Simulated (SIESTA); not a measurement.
## IrRu under changes of volume

One of the cells (13.924 Å³/atom); the others are scaled copies at fixed shape and fractional positions:

```
Ir Ru
1.0
     2.72491    0.00000    0.00000
    -1.36246    2.35984    0.00000
     0.00000    0.00000    4.33070
Ir Ru
1 1
Direct
  0.00000 0.00000 0.50000
  0.66667 0.33333 0.00000
```

The cell comes from a database or a generator and needn't be the stable form of this composition.

```yaml
Program: SIESTA 5.4.2
Functional: LDA
Potentials_or_basis: PseudoDojo 0.4 standard (LDA files)
Basis: DZP (energy shift 0.003 Ry; two zetas on semicore shells)
Grid_cutoff: 800 Ry
Energy_shift: 0.003 Ry
k_mesh: 11 × 11 × 6
Occupations: fermi-dirac, width 0.05 eV
Spin: no spin polarisation
```

| volume (Å³/atom) | energy over the lowest point (meV/atom) | pressure (GPa) |
| --- | --- | --- |
| 13.089 | 25.81 | 16.8 |
| 13.367 | 5.22 | 7.2 |
| 13.645 | 0.00 | -1.0 |
| 13.924 | 8.46 | -8.4 |
| 14.202 | 28.91 | -14.8 |
| 14.481 | ? | ? |
| 14.759 | 100.27 | -25.6 |

Problem. What does the run at 14.481 Å³/atom give?

Solution. Energy over the lowest point 59.96 meV/atom; pressure -20.6 GPa.

Worked out: A Birch-Murnaghan fit of order 3 (a polynomial in V^(-2/3)) to the other rows has its minimum at 13.61 Å³/atom with B0 = V·E''(V) = 390 GPa and B' = 5.2 at fixed shape and positions, which overstates the stiffness. It gives 59.99 meV/atom at 14.481 Å³/atom, against the run's 59.96, and -dE/dV = -20.7 GPa, against -20.6.

Energies are extrapolated to zero smearing.

Caveats: short orbitals over semicore shells can move pressures by several GPa; the basis of atomic orbitals isn't converged, which shifts pressures, moduli and gaps.

Timing: 7 timed runs behind this (LDA single point; inputs of 2 atoms) took 64 to 79 s of wall time each (median 75 s), on one thread of Arm Neoverse V1. Launch command of the longest: `siesta IrRu.fdf > IrRu.out 2>&1`. The hosts were shared with other jobs, which can slow a run.
